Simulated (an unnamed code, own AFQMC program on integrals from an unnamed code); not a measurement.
# TiC (singlet): AFQMC on the coupled-cluster ladder at distance Ti1–C2 = 1.262 Å, def2-SVP, part 2 of 2

unnamed code, Gaussian basis, and an in-house AFQMC program on its integrals; all values are calculated; def2-SVP, frozen cores. Earlier steps stand in the parts before.

### Step 11. Phaseless AFQMC, single-determinant trial on RHF

It reads the integrals that the CCSD(T) run on this determinant wrote.

Run with:

```bash
afqmc ham --method phaseless --trial hf --walkers 160 --populations 1 --least-time 40 --time-step 0.005 --steps-per-block 20 --equilibration-blocks 160 --max-blocks 600 --target-error 0.00102 --factor-cut 1e-05 --seed 3837 --taylor-order 6
```

The log of the run:

```text
orbitals 35  electrons 4 4  factors 315 of 496
reference energy -885.74463581 Eh
CCSD correlation -0.21879319 Eh in 13 cycles, weight of the determinant in the CISD state 0.8908
energy of the start -885.744636 Eh
 block  time / (1/Eh)  mean weight  energy / Eh
     1     0.100  1.0009  -885.790989
     2     0.200  1.0024  -885.822800
     3     0.300  1.0009  -885.854909
     4     0.400  0.9998  -885.881249
     5     0.500  1.0020  -885.901499
     6     0.600  1.0012  -885.907183
     7     0.700  1.0008  -885.933335
     8     0.800  1.0003  -885.937177
     9     0.900  1.0007  -885.960119
    10     1.000  1.0009  -885.959340
    20     2.000  0.9992  -885.985622
    39     3.900  0.9987  -885.957297
    58     5.800  1.0003  -885.972458
    77     7.700  1.0003  -885.975204
    96     9.600  1.0013  -885.973673
   115    11.500  1.0009  -886.027266
   134    13.400  1.0033  -885.998691
   153    15.300  0.9989  -886.013943
   172    17.200  1.0003  -885.973835
   191    19.100  1.0000  -885.989572
   210    21.000  1.0011  -886.005344
   229    22.900  0.9991  -885.981807
   248    24.800  1.0003  -885.969441
   267    26.700  1.0004  -885.978414
   286    28.600  1.0001  -885.969140
   305    30.500  1.0008  -885.992361
   324    32.400  0.9983  -885.969878
   343    34.300  0.9997  -885.986224
   362    36.200  1.0007  -885.968972
   381    38.100  1.0012  -886.036138
   400    40.000  1.0001  -885.964167
   419    41.900  0.9992  -886.000978
   438    43.800  0.9993  -885.993405
   457    45.700  0.9997  -885.973069
   476    47.600  1.0009  -885.961457
   495    49.500  0.9994  -885.976268
   514    51.400  1.0003  -885.934603
   533    53.300  0.9998  -885.972545
   552    55.200  0.9995  -885.982233
   571    57.100  0.9965  -885.968152
   590    59.000  1.0019  -886.002580
   609    60.900  0.9996  -885.937636
   628    62.800  1.0007  -885.988116
   647    64.700  0.9981  -885.957172
   666    66.600  1.0002  -885.974639
   685    68.500  0.9997  -885.981530
   704    70.400  1.0001  -885.989953
   723    72.300  1.0004  -885.970981
   742    74.200  1.0001  -885.979060
blocks merged  error / Eh  count
     1  0.000973  600
     2  0.001307  300
     4  0.001684  150
     8  0.002044  75
    16  0.002485  37
    32  0.002806  18
    64  0.003431  9
energy -885.981037 +/- 0.002806 Eh
```

Energy -24108.7722 ± 0.0763 eV. Caveats: constraint bias not in the error; error above the target. The error still grows with block length (0.0676 to 0.0934 eV), so the bar may be too small.

### Step 12. Free-projection AFQMC, CISD trial on RHF

It reads the integrals that the CCSD(T) run on this determinant wrote.

Run with:

```bash
afqmc ham --method free --trial cisd --walkers 80 --time-step 0.03 --max-blocks 80 --target-error 0.00034 --factor-cut 1e-05 --seed 3133 --times 0,0.3,0.6,1.2,1.8,2.4,3.6,4.8,6 --taylor-order 8
```

The log of the run:

```text
orbitals 35  electrons 4 4  factors 315 of 496
reference energy -885.74463581 Eh
CCSD correlation -0.21879319 Eh in 13 cycles, weight of the determinant in the CISD state 0.8908
repeat  energy at the last time / Eh  error
    10  -885.980317  0.003920
    20  -885.975997  0.002848
    30  -885.976880  0.002268
    40  -885.978097  0.002003
    50  -885.976440  0.001781
    60  -885.975534  0.001535
    70  -885.976389  0.001444
    80  -885.976693  0.001331
time / (1/Eh)  energy / Eh  error  mean overlap
  0.00  -885.963427  0.000479  1.1202
  0.30  -885.970305  0.000441  1.1196
  0.60  -885.972723  0.000394  1.1280
  1.20  -885.973828  0.000385  1.1481
  1.80  -885.975585  0.000385  1.1475
  2.40  -885.975212  0.000493  1.1606
  3.60  -885.975994  0.000585  1.1926
  4.80  -885.975354  0.000775  1.2348
  6.00  -885.976693  0.001331  1.2595
energy -885.976693 +/- 0.001331 Eh
```

Energy -24108.6540 ± 0.0362 eV. The run doesn't count as converged. Caveats: remainder of the start not in the error; error above the target.

### Step 13. UHF

in.yaml reads:

```yaml
crystal:
  periodic: [false, false, false]
  atoms:
    - {symbol: Ti, position_ang: [0.000000, 0.000000, 0.000000]}
    - {symbol: C, position_ang: [0.000000, 0.000000, 1.262000]}
basis:
  gaussian: {orbitals: def2-SVP}
magnetization: {spin_polarized: true, initial_magnetization: 0}
hamiltonian: {xc: hf}
output: {orbitals: {seedname: orbitals}}
```

Run with:

```bash
dft run in.yaml --threads 1 --pin off --events-out ev --progress --plain --max-ram 1382MiB
```

The log of the run:

```text
Functional definition: HF
  name "HF"
  cite "Fock, Z. Phys. 61, 126 (1930) doi:10.1007/BF01340294"
  parent pbe
  exchange = exact_x
  correlation = 0
496 factors; integrals over basis functions are off by at most 1.1e-3 eV
mean field evaluation 1: about -24096.3602 eV, gradient 3.6e1 eV
mean field evaluation 2: about -24096.4911 eV, gradient 3.5e1 eV
mean field evaluation 4: about -24102.1116 eV, gradient 5.4e0 eV
mean field evaluation 8: about -24102.3253 eV, gradient 6.1e-1 eV
mean field evaluation 16: about -24102.3394 eV, gradient 1.8e-5 eV
mean field evaluation 32: about -24091.9657 eV, gradient 1.3e1 eV
mean field evaluation 64: about -24097.0511 eV, gradient 1.5e1 eV
mean field evaluation 96: about -24102.1561 eV, gradient 1.2e0 eV
mean field evaluation 128: about -24101.7845 eV, gradient 9.3e-3 eV
mean field evaluation 160: about -24100.2657 eV, gradient 4.1e0 eV
mean field evaluation 192: about -24098.9333 eV, gradient 2.5e0 eV
mean field -24102.33940040 eV, -885.7446358122 hartree, gradient 1.8e-5 eV, S^2 0.000000; 2 other end points of the search recorded, 0 dependent functions left out
reference -24102.33940040 eV, -885.7446358122 hartree; 14, 14 occupied and 31, 31 virtual orbitals, 496 factors
Total energy: -24102.33940040 eV, -885.7446358122 hartree
```

It took 0.81 s on 1 thread of Intel Xeon 6975P-C (Granite Rapids), shared host.

From the report: ⟨S²⟩ of the determinant 0.000 (pure singlet: 0.00).

### Step 14. All levels side by side

On the RHF determinant, counted from CCSDT(Q) (a yardstick, not exact):

```tsv
level	energy (eV)	from CCSDT(Q) (kJ/mol)	statistical error (kJ/mol)
HF	-24102.3394	+606.9	
MP2	-24108.1910	+42.3	
CCSD	-24108.2931	+32.5	
CCSD(T)	-24108.5931	+3.5	
CCSDT(Q)	-24108.6298	0.0	
Phaseless AFQMC, CISD trial, step 0.005, 80 walkers	-24108.6105	+1.9	1.9
Phaseless AFQMC, single-determinant trial, step 0.005, 160 walkers	-24108.7722	-13.7	7.4
```

The functionals' totals stand on their own zeros and serve differences with other points: PBE -24130.351 eV; r2SCAN -24136.019 eV; PBE0 -24130.947 eV; B3LYP -24138.099 eV; wB97M-V -24136.039 eV; B2PLYP -24129.412 eV.

### Step 15. Results

The summary covers parts 1 to 2.

| quantity | value |
| --- | --- |
| CCSD(T) on RHF from CCSDT(Q) | +3.5 kJ/mol |
| Phaseless AFQMC, CISD trial on RHF from CCSDT(Q) | +1.9 ± 1.9 kJ/mol |
| Phaseless AFQMC, single-determinant trial on RHF from CCSDT(Q) | -13.7 ± 7.4 kJ/mol |

On RHF the phaseless walk with the CISD trial lies +1.9 kJ/mol from CCSDT(Q), within three error bars. Error bars are statistical and leave out the constraint, the time step and what remains of the start.
